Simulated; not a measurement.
**SiO2: response to strain**

SiO2 is deformed so: equal xx and yy strain of -3 %. What stress and forces result, by LAPW, PAW and all-electron datasets made for the crystal?

Method: DFT PBE, scalar-relativistic.

### Step 1. The structure to begin with

The structure is tetragonal, space group I-42d (No. 122). Conventional cell: a = 4.748 Å, b = 4.748 Å, c = 7.488 Å, α = 90.00°, β = 90.00°, γ = 90.00°. Si (site symmetry -4) has 4 O at 1.62 Å as nearest neighbours. O (site symmetry 2) is surrounded by 2 Si at 1.62 Å.

Coordinates:

```cif
data_structure
_symmetry_space_group_name_H-M 'P 1'
_symmetry_Int_Tables_number 1
_cell_length_a 5.0289
_cell_length_b 5.0289
_cell_length_c 5.0289
_cell_angle_alpha 123.661
_cell_angle_beta 123.661
_cell_angle_gamma 83.768
_cell_volume 84.41
loop_
_atom_site_label
_atom_site_type_symbol
_atom_site_fract_x
_atom_site_fract_y
_atom_site_fract_z
_atom_site_occupancy
Si1 Si 0.00000 0.00000 0.00000 1
Si2 Si 0.75000 0.25000 0.50000 1
O1 O 0.99838 0.62500 0.87338 1
O2 O 0.37500 0.24838 0.37338 1
O3 O 0.75162 0.12500 0.12662 1
O4 O 0.87500 0.00162 0.62662 1
```

Atoms are numbered in the order of the input: Si1, Si2, O3, O4, O5, O6.

### Step 2. After the deformation

Space group I-42d before, I-42d after.

### Step 3. All-electron LAPW

Input file input.yaml:

```yaml
crystal:
  lattice:
    - [-2.3028285, 2.3028285, 3.744]
    - [2.3028285, -2.3028285, 3.744]
    - [2.3028285, 2.3028285, -3.744]
  atoms:
    - { symbol: Si, position: [0.0, 0.0, 0.0] }
    - { symbol: Si, position: [0.75, 0.25, 0.5] }
    - { symbol: O, position: [0.99838, 0.625, 0.87338] }
    - { symbol: O, position: [0.375, 0.24838, 0.37338] }
    - { symbol: O, position: [0.75162, 0.125, 0.12662] }
    - { symbol: O, position: [0.875, 0.00162, 0.62662] }
kpoints:
  mp_grid: { grid: [7, 7, 7] }
  band_path:
    path:
      - [0.0, 0.0, 0.0]
      - [0.0, 0.0, 0.5]
      - [0.25, 0.25, 0.25]
      - [0.0, 0.5, 0.0]
      - [0.0, 0.0, 0.0]
      - [0.5, 0.5, -0.5]
      - [0.3445783036, 0.6554216964, -0.3445783036]
      - [-0.3445783036, 0.3445783036, 0.3445783036]
      - [0.0, 0.0, 0.0]
    npoints: 5
scf:
  occupations: { method: fermi_dirac, width: 0.03 }
hamiltonian:
  xc: pbe
  pseudopotentials: { kind: all_electron, lapw: { basis_error: 0.001 } }
output:
  forces: true
  stress: true
  eigenvalues: true
```

Started as:

```console
$ dft run input.yaml --threads 2 --pin off --max-ram 6144MiB --backend cpu --events-out ev --progress --plain --runs-dir out
```

The program printed, shortened:

```text
LAPW: plane waves up to 12.253 Å⁻¹, error target 1.0e-3 eV per atom; small_component_spin mean_spin; O in spheres of 0.765 Å, 8 of its electrons in bands, Dirac shells []; Si in spheres of 0.824 Å, 12 of its electrons in bands, Dirac shells []
[...]
Pseudopotentials: kind: all_electron
Pseudopotential: Si, LAPW, valence charge 12, Koelling and Harmon's equation, gaussian nucleus
Pseudopotential: O, LAPW, valence charge 8, Koelling and Harmon's equation, gaussian nucleus
Functional definition: PBE
[...]
Crystal: 6 atoms, lattice volume = 79.418 Å³
Basis set: ecut = 572.0001258840847 eV, 2447 PW (Γ), FFT grids on a1+a3, a2+a3, a3, exchange–correlation at level 2
Bands: 34, of which v1, the nominal top of the filled ones, is band 28 counted from 1 (27 counted from 0)
Symmetry: 8 space group operations
Space group: I-42d (ITA 122), of the structure as read, at distance tolerance 4.3e-5 Å
k-points: 40 of 343 (time reversal used)
[...]
SCF iter   1: F=—  HF=-23991.100406 eV  |F-HF|=—  |Δ(HF+E_count)|=         —  Δρ=1.43e-1  dr2=1.47e1  ethr=2.64e-2  ⟨swp⟩=2.0  Hψ=9682  notcnv=0
[...]
the basis was enlarged: its passes take 2.5 MiB over the memory plan, 2 of 2 planned eigensolver slots
[...]
SCF iter   8: F=-23984.503785 eV  HF=-23984.503785 eV  |F-HF|=5.39e-8  |Δ(HF+E_count)|=   1.42e-6  Δρ=6.25e-6  dr2=3.07e-8  ethr=7.46e-10  ⟨swp⟩=3.0  Hψ=4222  notcnv=0
[...]
NSCF: frozen V_eff on 41 k-points
SCF converged after 8 iterations
Free energy (F): -23984.503785 eV
[...]
E sigma→0 (E₀):  -23984.503785 eV
Fermi energy:    5.590208 eV
[...]
--- Forces (eV/Å), atoms counted from 1 ---
  atom   1  Si     0.00000000     0.00000000     0.00000000
  atom   2  Si     0.00000000     0.00000000     0.00000000
  atom   3  O      0.00000000     1.02453861    -0.00000000
  atom   4  O      1.02453861     0.00000000    -0.00000000
  atom   5  O      0.00000000    -1.02453861    -0.00000000
  atom   6  O     -1.02453861    -0.00000000     0.00000000
[...]
--- Stress (GPa, compression-positive) ---
       16.287040       0.000000       0.000000
        0.000000      16.287040       0.000000
        0.000000       0.000000      13.266779
  P = ⅓ Tr σ = 15.2803 GPa (152.803 kbar)
--- Band table (eV; the first three rows and the last of 40) ---
[...]
```

Run time: 61 s. Hardware: 2 threads of Intel Xeon Platinum 8488C (Sapphire Rapids), shared host; peak memory 0.74 GiB.

In short: pressure 15.28 GPa; gap 6.38 eV, direct at Γ; largest force 1.025 eV/Å.

### Step 4. Frozen-core PAW

Input file input.yaml:

```yaml
crystal:
  lattice:
    - [-2.3028285, 2.3028285, 3.744]
    - [2.3028285, -2.3028285, 3.744]
    - [2.3028285, 2.3028285, -3.744]
  atoms:
    - { symbol: Si, position: [0.0, 0.0, 0.0] }
    - { symbol: Si, position: [0.75, 0.25, 0.5] }
    - { symbol: O, position: [0.99838, 0.625, 0.87338] }
    - { symbol: O, position: [0.375, 0.24838, 0.37338] }
    - { symbol: O, position: [0.75162, 0.125, 0.12662] }
    - { symbol: O, position: [0.875, 0.00162, 0.62662] }
kpoints:
  mp_grid: { grid: [7, 7, 7] }
scf:
  occupations: { method: fermi_dirac, width: 0.03 }
hamiltonian:
  xc: pbe
  pseudopotentials: { kind: paw }
output:
  forces: true
  stress: true
  eigenvalues: true
  efg: { contact_densities: true }
```

Started as:

```console
$ dft run input.yaml --threads 2 --pin off --max-ram 6144MiB --backend cpu --events-out ev --progress --plain --runs-dir out
```

The program printed:

```text
Engine: dft
Pseudopotentials: kind: paw
Pseudopotential: Si, paw, valence charge 4, recommended cutoff 420 eV (normal)
Pseudopotential: O, paw, valence charge 6, recommended cutoff 420 eV (normal)
Functional definition: PBE
  parameter kappa = 0.804
  parameter beta = 0.06672455060314922
  exchange = pbe_x(kappa = kappa, mu = beta*pi^2/3)
  correlation = pbe_c(beta = beta)
Crystal: 6 atoms, lattice volume = 79.418 Å³
Basis set: ecut = 420 eV, 1565 PW (Γ), exchange–correlation on 72×72×72 points (8 copies of the dense FFT grid, shifted against one another)
Bands: 22, of which v1, the nominal top of the filled ones, is band 16 counted from 1 (15 counted from 0)
Symmetry: 8 space group operations
Space group: I-42d (ITA 122), of the structure as read, at distance tolerance 4.3e-5 Å
k-points: 40 of 343 (time reversal used)
Non-local potential: Si, projectors of the file, l = 0: 2, l = 1: 2, l = 2: 2
Non-local potential: O, projectors of the file, l = 0: 2, l = 1: 2, l = 2: 1
PAW form: soft (Blöchl's): semilocal exchange-correlation on the pseudo side does not see the compensation charge
PAW one-centre angular grid: Si, 110 points (default); XC on 64 Gauss nodes
PAW one-centre angular grid: O, 110 points (default); XC on 64 Gauss nodes
Initial density: superposition of atomic densities (neutral atoms: chi_scale 0, normalization atom), corrected by the library's trained network
Initial wavefunctions: pseudopotential atomic-orbital guess
Functional: x = pbe(κ = 0.804, μ = 0.2195149727645171), c = pbe(β = 0.06672455060314922)
SCF iter   1: F=—  HF=-3547.810495 eV  |F-HF|=—  |Δ(HF+E_count)|=         —  Δρ=1.14e-3  dr2=3.24e-4  ethr=1.77e-3  ⟨swp⟩=7.0  Hψ=5253  notcnv=0  defer=1
preconditioner: auto → none  [insulator: Δε(μ)=6.379 eV  Ē_g=17.259 eV  σ=0.030 eV  W_gap=1.00  n_scr=14 (ndim 8)  ℏωp=23.6 eV  f_vac=0.192  D(μ)=0.00/eV (n_scr^D=0)  ε∞_Penn≈2.9]
SCF iter   2: F=—  HF=-3547.813219 eV  |F-HF|=—  |Δ(HF+E_count)|=   2.72e-3  Δρ=6.62e-4  dr2=1.05e-4  ethr=1.01e-6  ⟨swp⟩=3.1  Hψ=2233  notcnv=0  defer=67
SCF iter   3: F=—  HF=-3547.813617 eV  |F-HF|=—  |Δ(HF+E_count)|=   3.98e-4  Δρ=2.78e-4  dr2=1.86e-5  ethr=3.28e-7  ⟨swp⟩=2.0  Hψ=1285  notcnv=0  defer=30
automatic band count: iteration 3 solves 21 bands in place of 22: the levels show a gap, and the empty bands left out lie too high to hold charge; the band table lists the bands solved (type scf.n_extra_bands for more)
SCF iter   4: F=—  HF=-3547.813700 eV  |F-HF|=—  |Δ(HF+E_count)|=   8.37e-5  Δρ=6.50e-5  dr2=1.90e-6  ethr=5.81e-8  ⟨swp⟩=2.0  Hψ=1445  notcnv=0  defer=30
SCF iter   5: F=—  HF=-3547.813700 eV  |F-HF|=—  |Δ(HF+E_count)|=   6.39e-7  Δρ=2.67e-5  dr2=2.19e-7  ethr=5.93e-9  ⟨swp⟩=2.2  Hψ=1272  notcnv=0  defer=30
SCF iter   6: F=-3547.813700 eV  HF=-3547.813700 eV  |F-HF|=3.74e-9  |Δ(HF+E_count)|=   5.14e-8  Δρ=1.74e-6  dr2=9.25e-10  ethr=3.13e-10  ⟨swp⟩=8.3  Hψ=3798  notcnv=0
SCF 1 converged in 6 iterations: F = -3547.813700 eV  dr2 = 9.25e-10
SCF converged after 6 iterations
Free energy (F): -3547.813700 eV
Harris-Foulkes:  -3547.813700 eV  (|F-HF|=3.74e-9)
Internal energy: -3547.813700 eV  (E = F + TS)
E sigma→0 (E₀):  -3547.813700 eV
Fermi energy:    4.934312 eV
--- Per-component energies (eV) ---
  E_band       = -158.936215
  E_kinetic    = 812.839089
  E_local      = -2168.678377  (includes V_loc(G=0)·N_el)
  E_nonlocal   = 242.973819
  E_hartree    = 792.742348
  E_xc         = -410.782367
  E_vxc        = -477.046593  (∫ρ·V_xc dr)
  E_paw        = -1663.733265  (= ΣΔE_a)
  E_vpaw       = -154.519106  (= ΣTr[D̂ρ^β])
  E_aug_tail   = 0.010516  (compensation charges beyond the density's cutoff)
  E_ewald      = -1153.185463
  E_smearing   = -0.000000  (= −TS)
  E_closure    = -0.000000  (closes the sum)
  Σ components = -3547.813700   (vs F -3547.813700, Δ=0.00e0)
--- Forces (eV/Å), atoms counted from 1 ---
  atom   1  Si    -0.00000000    -0.00000000     0.00000000
  atom   2  Si     0.00000000     0.00000000     0.00000000
  atom   3  O     -0.00000000     1.02415239     0.00000000
  atom   4  O      1.02415239     0.00000000    -0.00000000
  atom   5  O     -0.00000000    -1.02415239     0.00000000
  atom   6  O     -1.02415239     0.00000000     0.00000000
  max |Σ_I F_I| component: 2.24e-16 eV/Å
--- Stress (GPa, compression-positive) ---
       16.289737       0.000000      -0.000000
        0.000000      16.289737       0.000000
        0.000000       0.000000      13.285367
  P = ⅓ Tr σ = 15.2883 GPa (152.883 kbar)
--- PAW observables at the nuclei: V_zz in 10²¹ V/m², potentials from the cell's mean, atoms counted from 1 ---
  atom   1  Si V_zz =    -1.016502   η = 0.0000   by run symmetry: allowed
            electrostatic potential = -1354.992280 V   contact ρ = 12801.713304 e/Å³
  atom   2  Si V_zz =    -1.016502   η = 0.0000   by run symmetry: allowed
            electrostatic potential = -1354.992280 V   contact ρ = 12801.713304 e/Å³
  atom   3  O  V_zz =    +8.104066   η = 0.3415   by run symmetry: allowed
            electrostatic potential = -618.863271 V   contact ρ = 2153.632812 e/Å³
  atom   4  O  V_zz =    +8.104066   η = 0.3415   by run symmetry: allowed
            electrostatic potential = -618.863271 V   contact ρ = 2153.632812 e/Å³
  atom   5  O  V_zz =    +8.104066   η = 0.3415   by run symmetry: allowed
            electrostatic potential = -618.863271 V   contact ρ = 2153.632812 e/Å³
  atom   6  O  V_zz =    +8.104066   η = 0.3415   by run symmetry: allowed
            electrostatic potential = -618.863271 V   contact ρ = 2153.632812 e/Å³
--- Band table (eV; the first three rows and the last of 40) ---
  k-point 0: bands = ["-17.7236", "-15.4942", "-15.3773", "-15.3773", "-7.2560", "-3.6947", "-3.6947", "-3.5199", "-0.8759", "-0.5864", "0.2566", "0.2579", "0.2579", "0.6238", "1.7019", "1.7019", "8.0790", "10.5900", "13.3403", "13.3403", "13.8693"]
  k-point 1: bands = ["-17.6262", "-15.5335", "-15.4919", "-15.3980", "-7.0566", "-3.9198", "-3.6004", "-3.3534", "-0.9694", "-0.4819", "-0.0444", "0.1665", "0.2793", "0.7379", "1.6521", "1.6700", "8.5749", "10.9513", "12.8482", "13.2615", "13.5102"]
  k-point 2: bands = ["-17.3464", "-15.9111", "-15.5127", "-15.4464", "-6.5201", "-4.3690", "-3.3573", "-3.1380", "-1.1632", "-0.5535", "-0.2942", "-0.1061", "0.4062", "0.9165", "1.5486", "1.5806", "9.7661", "11.7999", "12.3026", "12.7098", "13.4220"]
  k-point 39: bands = ["-16.8015", "-16.7031", "-15.4342", "-15.4096", "-5.3094", "-5.0905", "-3.1176", "-3.0546", "-1.0967", "-0.8255", "-0.5061", "-0.0752", "0.0876", "0.2788", "1.5377", "1.5952", "11.1392", "11.1915", "11.5945", "11.8154", "14.4005"]
```

Wall time 2.6 s (2 threads of Intel Xeon Platinum 8488C (Sapphire Rapids), shared host); peak memory 0.39 GiB.

This run gives: pressure 15.29 GPa; gap on the k mesh 6.38 eV (an odd mesh misses the zone boundary); largest force 1.024 eV/Å; Vzz Si1 -1.02 (η = 0.00), O3 8.10 (η = 0.34) (10²¹ V/m²).

[end of part 1 of 2]
